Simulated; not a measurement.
# CuSiO3 (Pmma): which magnetic order lies lowest, part 2 of 2

Aim: compare the state of CuSiO3 (Pmma) with parallel moments with one other state at the same geometry.

DFT PBE+U (U_eff = 4 eV on Cu 3d), scalar-relativistic, plane waves, PAW. The runs add the D3(BJ) dispersion term to the functional named.

### Step 4. Relaxing the chosen order

Contents of input.yaml:

```yaml
crystal:
  lattice:
    - [8.6243517555, 0.0, 0.0]
    - [0.0, 2.8515713099, 0.0]
    - [0.0, 0.0, 4.7058351392]
  atoms:
    - { symbol: Si, position: [0.75, 0.5, 0.909141975] }
    - { symbol: Si, position: [0.25, 0.5, 0.090858025] }
    - { symbol: Cu, position: [0.5, 0.0, 0.5], spin: 0.75 }
    - { symbol: Cu, position: [0.0, 0.0, 0.5], spin: -0.75 }
    - { symbol: O, position: [0.5929663312, 0.5, 0.7177148691] }
    - { symbol: O, position: [0.4070336688, 0.5, 0.2822851309] }
    - { symbol: O, position: [0.9070336688, 0.5, 0.7177148691] }
    - { symbol: O, position: [0.0929663312, 0.5, 0.2822851309] }
    - { symbol: O, position: [0.25, 0.0, 0.9035360398] }
    - { symbol: O, position: [0.75, 0.0, 0.0964639602] }
basis:
  ecutwfc: 420
  ecutrho_ratio: 4
kpoints:
  mp_grid: { grid: [2, 6, 4] }
hamiltonian:
  xc: pbe
  hubbard: { sites: [{ species: Cu, l: d, u_eff: 4.0 }] }
  dispersion: d3bj
scf:
  occupations: { method: gaussian, width: 0.05 }
  lower_state_search: "off"
output:
  forces: true
  stress: true
  eigenvalues: true
  populations: true
magnetization:
  spin_polarized: true
relax:
  f_tol: 0.01
  max_steps: 30
  cell: { stress_tol: 0.05 }
checkpoint:
  read: start.run
  write: ck
  compress: false
  write_wavefunctions: false
  write_every: 100000
```

It reads its starting density from start.run, saved by an earlier run on this cell.

Started as:

```
$ dft run input.yaml --threads 8 --pin off --max-ram 22528MiB --backend cpu --events-out ev --progress --plain --runs-dir out
```

Standard output:

```text
Warning: checkpoint.read: spin seed differs: saved 7c5911f881ad…, current f1d316dc2726…; the loaded state replaces the seed-built initial guess (but the starting_ns of a DFT+U solve that opens without the state's occupation matrices), so the run may converge into the producing seed's basin, or, where the symmetry group that follows from this deck's starting moments and starting_ns does not hold the saved magnetisation, lose that magnetisation at its first build. Where atoms have moved since the state was saved, this difference can also decide whether moments are moved with them. A self-consistent run of this deck without the state starts from its starting moments and, under a DFT+U term, its starting_ns
Warning: RAYON_NUM_THREADS=8 ignored (pool sized by the plan → 8); use --threads N
Si: projections on atomic orbitals take those of the free atom [Ne] 3s2 3p2, of charge +0.00 (hamiltonian.pseudopotentials.projection_atoms); the dataset's partial waves leave at most 6.1e-8 of an orbital's norm unspanned inside its sphere
Cu: projections on atomic orbitals take those of the free atom [Ne] 3s2 3p6 3d10 4s1, of charge +0.00 (hamiltonian.pseudopotentials.projection_atoms); the dataset's partial waves leave at most 2.0e-6 of an orbital's norm unspanned inside its sphere
O: projections on atomic orbitals take those of the free atom [He] 2s2 2p4, of charge +0.00 (hamiltonian.pseudopotentials.projection_atoms); the dataset's partial waves leave at most 1.9e-8 of an orbital's norm unspanned inside its sphere
Engine: dft, x86_64-unknown-linux-gnu
Pseudopotentials: kind: paw
Pseudopotential: Si, paw, valence charge 4, recommended cutoff 420 eV (normal), Si.paw
Pseudopotential: Cu, paw, valence charge 19, recommended cutoff 420 eV (normal), Cu.paw
Pseudopotential: O, paw, valence charge 6, recommended cutoff 420 eV (normal), O.paw
Functional definition: PBE
  parameter kappa = 0.804
  parameter beta = 0.06672455060314922
  exchange = pbe_x(kappa = kappa, mu = beta*pi^2/3)
  correlation = pbe_c(beta = beta)
Crystal: 10 atoms, lattice volume = 115.730 Å³
Basis set: ecut = 420 eV, 2255 PW (Γ), exchange–correlation on 120×40×64 points (8 copies of the dense FFT grid, shifted against one another)
Bands: 52, of which v1, the nominal top of the filled ones, is band 41 counted from 1 (40 counted from 0)
Symmetry: 4 space group operations
Space group: P2/m (ITA 10), of the structure as read, at distance tolerance 4.9e-5 Å
Magnetic group: BNS 51.296 (UNI 394), of the structure as read, at distance tolerance 4.9e-5 Å
k-points: 24 of 48
Non-local potential: Si, projectors of the file, l = 0: 2, l = 1: 2, l = 2: 2
Non-local potential: Cu, projectors of the file, l = 0: 3, l = 1: 2, l = 2: 3, l = 3: 1
Non-local potential: O, projectors of the file, l = 0: 2, l = 1: 2, l = 2: 1
PAW form: soft (Blöchl's): semilocal exchange-correlation on the pseudo side does not see the compensation charge
PAW one-centre angular grid: Si, 110 points (default); XC on 64 Gauss nodes
PAW one-centre angular grid: Cu, 590 points (default); XC on 64 Gauss nodes
PAW one-centre angular grid: O, 110 points (default); XC on 64 Gauss nodes
Initial density: read from a saved state, or passed on in memory by an earlier SCF of this step, an earlier step, the calling program or the single point that the run made first
Stability of the state it starts from, as read at its close in the collinear treatment: not read negative (Ritz values of 1 − χ₀K, real part plus size of imaginary part, from 0.70 to 0.94, by its mixing steps under the symmetry group of the SCF that read it); its run was given moments
Starting moments: Σ|m| = 1.5 μB on 2 of 10 sites; this step starts from the density that it was given
Initial wavefunctions: pseudopotential atomic-orbital guess
Functional: x = pbe(κ = 0.804, μ = 0.2195149727645171), c = pbe(β = 0.06672455060314922)
iter 1 solved again at ethr=3.83e-7 eV; its pass at ethr=3.10e-3 eV (dr2=3.14e-4 eV) is discarded
SCF iter   1: F=—  HF=-17930.502121 eV  |F-HF|=—  |Δ(HF+E_count)|=         —  Δρ=4.22e-6 (↑4.22e-6 ↓4.07e-6)  dr2=3.75e-8  dr2_m=9.61e-10  M=0.000 μB ∫|m|=2.101 μB  β_m=0.30  ethr=3.83e-7  ⟨swp⟩=3.0  Hψ=16862  notcnv=0
eigensolver tolerance schedule: the retry pair's looser diagonalisation over-reported the residual by 8380.62 of it (diagonalisation noise at an unbounded share of the residual, at the tolerance the schedule requests for it); recorded, not acted on — ethr = c·dr2/N_el stays at c = 1.0e-1
preconditioner: auto → Resta (q_TF=auto, 2.576 Å⁻¹)  ε∞=4.8  [insulator: Δε(μ)=1.605 eV  Ē_g=14.344 eV  σ=0.050 eV  W_gap=1.00  n_scr=26 (ndim 8)  ℏωp=28.0 eV  f_vac=0.096  D(μ)=0.00/eV (n_scr^D=0)  ε∞_Penn≈4.8]
spin=Collinear: Resta preconditioning applied to the charge; magnetization (m = ρ↑ − ρ↓) channel mixes plain (no charge-response kernel on spin).
SCF iter   2: F=—  HF=-17930.502121 eV  |F-HF|=—  |Δ(HF+E_count)|=   1.18e-7  Δρ=1.00e-6 (↑1.00e-6 ↓9.87e-7)  dr2=1.50e-9  dr2_m=3.96e-10  M=0.000 μB ∫|m|=2.101 μB  β_m=0.31  ethr=4.57e-11  ⟨swp⟩=7.8  Hψ=10088  notcnv=0
SCF iter   3: F=-17930.502121 eV  HF=-17930.502121 eV  |F-HF|=1.28e-9  |Δ(HF+E_count)|=  9.02e-10  Δρ=8.11e-7 (↑8.11e-7 ↓8.06e-7)  dr2=9.93e-10  dr2_m=2.60e-10  M=0.000 μB ∫|m|=2.101 μB  ethr=1.83e-12  ⟨swp⟩=1.0  Hψ=5184  notcnv=0
SCF 1 converged in 3 iterations: F = -17930.502121 eV  dr2 = 9.93e-10
relax step   1: F+E_penalty+E_count = -17930.50212072 eV  Δ(F+E_penalty+E_count) = +0.000e0 eV  max|allowed force component| = 5.551e-3 eV/Å  Δτ_max = 0.0000 Å  P = -0.021 GPa  Ω = 115.730 Å³  (3 SCF iters, dr2 threshold 1.00e-7 eV, accepted)
Initial density: handed on by an earlier stage of this run
Initial wavefunctions: pseudopotential atomic-orbital guess (no wavefunctions were taken with the density)
iter 1 solved again at ethr=3.83e-7 eV; its pass at ethr=3.10e-3 eV (dr2=3.14e-4 eV) is discarded
SCF iter   1: F=—  HF=-17930.502120 eV  |F-HF|=—  |Δ(HF+E_count)|=         —  Δρ=8.45e-7 (↑8.45e-7 ↓8.41e-7)  dr2=1.18e-9  dr2_m=2.70e-10  M=0.000 μB ∫|m|=2.101 μB  β_m=0.30  ethr=3.83e-7  ⟨swp⟩=3.0  Hψ=16861  notcnv=0
eigensolver tolerance schedule: the retry pair's looser diagonalisation over-reported the residual by 267414.35 of it (diagonalisation noise at an unbounded share of the residual, at the tolerance the schedule requests for it); recorded, not acted on — ethr = c·dr2/N_el stays at c = 1.0e-1
spin=Collinear: Resta preconditioning applied to the charge; magnetization (m = ρ↑ − ρ↓) channel mixes plain (no charge-response kernel on spin).
SCF iter   2: F=—  HF=-17930.502121 eV  |F-HF|=—  |Δ(HF+E_count)|=   4.62e-7  Δρ=7.00e-7 (↑7.00e-7 ↓6.87e-7)  dr2=7.98e-10  dr2_m=1.70e-10  M=0.000 μB ∫|m|=2.101 μB  β_m=0.65  ethr=1.43e-12  ⟨swp⟩=3.5  Hψ=6421  notcnv=0
SCF iter   3: F=—  HF=-17930.502121 eV  |F-HF|=—  |Δ(HF+E_count)|=  9.31e-10  Δρ=4.43e-7 (↑4.37e-7 ↓4.43e-7)  dr2=3.18e-10  dr2_m=8.28e-11  M=0.000 μB ∫|m|=2.101 μB  β_m=0.82  ethr=1.00e-12  ⟨swp⟩=2.8  Hψ=4494  notcnv=0
SCF iter   4: F=—  HF=-17930.502121 eV  |F-HF|=—  |Δ(HF+E_count)|=  8.84e-10  Δρ=4.19e-7 (↑3.58e-7 ↓4.19e-7)  dr2=3.40e-10  dr2_m=1.88e-11  M=0.000 μB ∫|m|=2.101 μB  β_m=0.63  ethr=1.00e-12  ⟨swp⟩=2.0  Hψ=4462  notcnv=0
SCF iter   5: F=—  HF=-17930.502121 eV  |F-HF|=—  |Δ(HF+E_count)|=  1.06e-10  Δρ=1.92e-7 (↑1.92e-7 ↓1.64e-7)  dr2=1.01e-10  dr2_m=9.55e-13  M=0.000 μB ∫|m|=2.101 μB  β_m=0.72  ethr=1.00e-12  ⟨swp⟩=2.0  Hψ=3654  notcnv=0
SCF iter   6: F=-17930.502121 eV  HF=-17930.502121 eV  |F-HF|=3.64e-11  |Δ(HF+E_count)|=  7.28e-12  Δρ=1.09e-7 (↑1.09e-7 ↓9.48e-8)  dr2=3.38e-11  dr2_m=5.84e-13  M=0.000 μB ∫|m|=2.101 μB  ethr=1.00e-12  ⟨swp⟩=4.0  Hψ=6973  notcnv=0
SCF 2 converged in 6 iterations: F = -17930.502121 eV  dr2 = 3.38e-11
relax step   2: F+E_penalty+E_count = -17930.50212072 eV  Δ(F+E_penalty+E_count) = -1.070e-9 eV  max|allowed force component| = 5.545e-3 eV/Å  Δτ_max = 0.0000 Å  P = -0.021 GPa  Ω = 115.730 Å³  stress off target by 2.33e-2 GPa  SCF on the basis re-selected at this cell (its energy is not comparable with the rows above)  (6 SCF iters)
basis re-selected at this cell: Δ(F+E_penalty+E_count) = -1.070e-9 eV, ΔP = +0.000 GPa vs the last step (what re-selecting the basis moved, of the pressure what is left beyond the Pulay correction that the steps carried, after the strain that the cell walked since its last selection, with what the two solves' SCF thresholds leave and, on support functions, any second-order correction that the steps lacked; it is no measure of the basis error at this ecutwfc). This SCF's stress stands 2.33e-2 GPa from its target on what of the cell is left free (relax.cell.stress_tol is 5.00e-2 GPa) and its largest allowed force component is 5.54e-3 eV/Å (relax.f_tol is 1.00e-2 eV/Å): within both
SCF converged after 6 iterations
Magnetization: 0.0000 μB (41.0000 up, 41.0000 down)
Absolute magnetization: 2.0725 μB (∫|ρ↑−ρ↓|, with the PAW one-centre terms)
Spin contamination: 0.9971 ħ² per cell (⟨S²⟩ above its minimum at these occupations)
Per-site moments (μB) at R_I (Å): [(-5.92487795752979e-10, 0.6709499754300727), (-5.924878183403637e-10, 0.6709499754300728), (0.6848026871824852, 0.796175131729409), (-0.6848027442217373, 0.796175131729409), (0.11366191447594494, 0.6709499754300727), (0.11366191447594493, 0.6709499754300728), (-0.11366187901938574, 0.670949975430073), (-0.11366187901938574, 0.6709499754300728), (7.4393905298899796e-9, 0.6914659422028712), (7.439390441855863e-9, 0.691465942202871)]
Free energy (F): -17930.502121 eV
Harris-Foulkes:  -17930.502121 eV  (|F-HF|=3.64e-11)
Internal energy: -17930.502121 eV  (E = F + TS)
E sigma→0 (E₀):  -17930.502121 eV
Fermi energy:    7.361216 eV
--- Per-component energies (eV) ---
  E_band       = -1173.339637
  E_kinetic    = 1743.616301
  E_local      = -14171.695269  (includes V_loc(G=0)·N_el)
  E_nonlocal   = 1113.985283
  E_hartree    = 6088.843998
  E_xc         = -731.856995
  E_vxc        = -889.175022  (∫ρ·V_xc dr)
  E_hubbard    = 1.132688  (on-site DFT+U / exact-exchange correction)
  E_vhub       = -34.922315  (the Hubbard potential's part of the band-sum identity)
  E_paw        = -5296.635893  (= ΣΔE_a)
  E_vpaw       = -1112.852562  (= ΣTr[D̂ρ^β])
  E_aug_tail   = 0.015874  (compensation charges beyond the density's cutoff)
  E_ewald      = -6676.005393
  E_disp       = -1.902714  (pairwise vdW)
  E_smearing   = -0.000000  (= −TS)
  E_closure    = 0.000000  (closes the sum)
  Σ components = -17930.502121   (vs F -17930.502121, Δ=0.00e0)
--- Forces (eV/Å), atoms counted from 1 ---
  atom   1  Si    -0.00000023     0.00000000     0.00515301
  atom   2  Si     0.00000023     0.00000000    -0.00515301
  atom   3  Cu     0.00000000     0.00000000     0.00000000
  atom   4  Cu     0.00000000     0.00000000     0.00000000
  atom   5  O      0.00415802     0.00000000    -0.00554443
  atom   6  O     -0.00415802     0.00000000     0.00554443
  atom   7  O     -0.00415779     0.00000000    -0.00554459
  atom   8  O      0.00415779     0.00000000     0.00554459
  atom   9  O      0.00000002     0.00000000    -0.00090902
  atom  10  O     -0.00000002     0.00000000     0.00090902
  max |Σ_I F_I| component: 8.67e-19 eV/Å
--- Stress (GPa, compression-positive) ---
       -0.018254       0.000000      -0.000001
        0.000000      -0.020174       0.000000
       -0.000001       0.000000      -0.023308
  P = ⅓ Tr σ = -0.0206 GPa (-0.206 kbar)
--- Band table (eV; the first three rows and the last of 48) ---
  k-point 0 ↑: bands = ["-105.7853", "-104.8536", "-63.5744", "-63.5471", "-62.3864", "-62.3601", "-62.2729", "-61.9468", "-13.7170", "-13.5215", "-11.9527", "-11.7267", "-11.4445", "-11.2018", "-1.5949", "-0.6059", "0.1847", "0.5061", "1.2861", "1.3493", "1.5953", "1.6060", "1.9287", "2.1529", "2.5363", "2.5394", "2.8029", "2.9205", "3.0801", "3.4187", "3.4948", "3.8982", "4.1953", "4.2920", "4.4096", "4.4274", "4.6610", "4.6949", "4.7609", "5.7368", "6.5500", "8.6796", "10.0497", "11.6714", "13.3072", "13.3831", "13.4529", "15.1440", "15.3499", "16.7593", "18.4060", "18.4770"]
[... 3 lines left out ...]
Occupation matrices written to <dir>
--- Relaxed structure (1 steps of the walk, 1 accepted, 1 SCFs on fresh bases) ---
  F+E_penalty+E_count = -17930.50212072 eV   max|allowed force component| = 5.545e-3 eV/Å   (the final SCF, on the basis selected at the relaxed cell)
  cell:  # Å, volume = 115.7304 Å³
    - [8.6243517555, 0.0, 0.0]
    - [0.0, 2.8515713099, 0.0]
    - [0.0, 0.0, 4.7058351392]
  atoms:
    - { symbol: Si, position: [0.75, 0.5, 0.909141975] }
    - { symbol: Si, position: [0.25, 0.5, 0.090858025] }
    - { symbol: Cu, position: [0.5, 0.0, 0.5] }
    - { symbol: Cu, position: [0.0, 0.0, 0.5] }
    - { symbol: O, position: [0.5929663312, 0.5, 0.7177148691] }
    - { symbol: O, position: [0.4070336688, 0.5, 0.2822851309] }
    - { symbol: O, position: [0.9070336688, 0.5, 0.7177148691] }
    - { symbol: O, position: [0.0929663312, 0.5, 0.2822851309] }
    - { symbol: O, position: [0.25, 0.0, 0.9035360397999999] }
    - { symbol: O, position: [0.75, 0.0, 0.0964639602] }
--- Löwdin populations: 10 sites ---
  site symbol       q [e]    m [muB]
     0     Si      2.3178    -0.0000
     1     Si      2.3178    -0.0000
     2     Cu     17.7947     0.6237
     3     Cu     17.7947    -0.6237
     4      O      6.8865     0.1658
     5      O      6.8865     0.1658
     6      O      6.8865    -0.1658
     7      O      6.8865    -0.1658
     8      O      6.7787     0.0000
     9      O      6.7787     0.0000
  spilling = 0.008189 (of n_electrons = 82.000000)
```

Run time: 4.3 s. Hardware: 8 threads of Intel Xeon Platinum 8488C (Sapphire Rapids), shared host; peak memory 0.85 GiB.

The steps of the relaxation:

```csv
step,energy from step 1 (meV/atom),largest force component (eV/Å),pressure (GPa),volume (Å³/atom)
1,0.0,0.006,-0.02,11.573
2,0.0,0.006,-0.02,11.573
```

Step 1 is the start. Step 2 repeats the geometry before it on a plane-wave basis chosen anew for the final cell, which leaves the energy as it was.

Read off: volume 11.573 Å³/atom, pressure -0.02 GPa, gap on the mesh 1.60 eV, moments in the atoms' spheres Cu 0.68, -0.68; O 0.11, -0.11 μB.

### Step 5. Summary of results

What follows sums up all 2 parts.

```
                  quantity                                    value
              orders tried                                        2
                    lowest  antiferromagnetic, in the cell as typed
      largest moment there                                  0.69 μB
             next above it              ferromagnetic, 0.4 meV/atom
volume in the chosen order               11.57 Å³/atom at -0.02 GPa
```

What this shows: Of the orders that kept their pattern, the lowest is: antiferromagnetic, in the cell as typed. The next lies 0.4 meV/atom higher, too close to settle here. Only these orders were tried, at zero temperature; the one found in experiment may not be among them. Open d and f shells can converge to several self-consistent states; these numbers belong to the ones reached here.
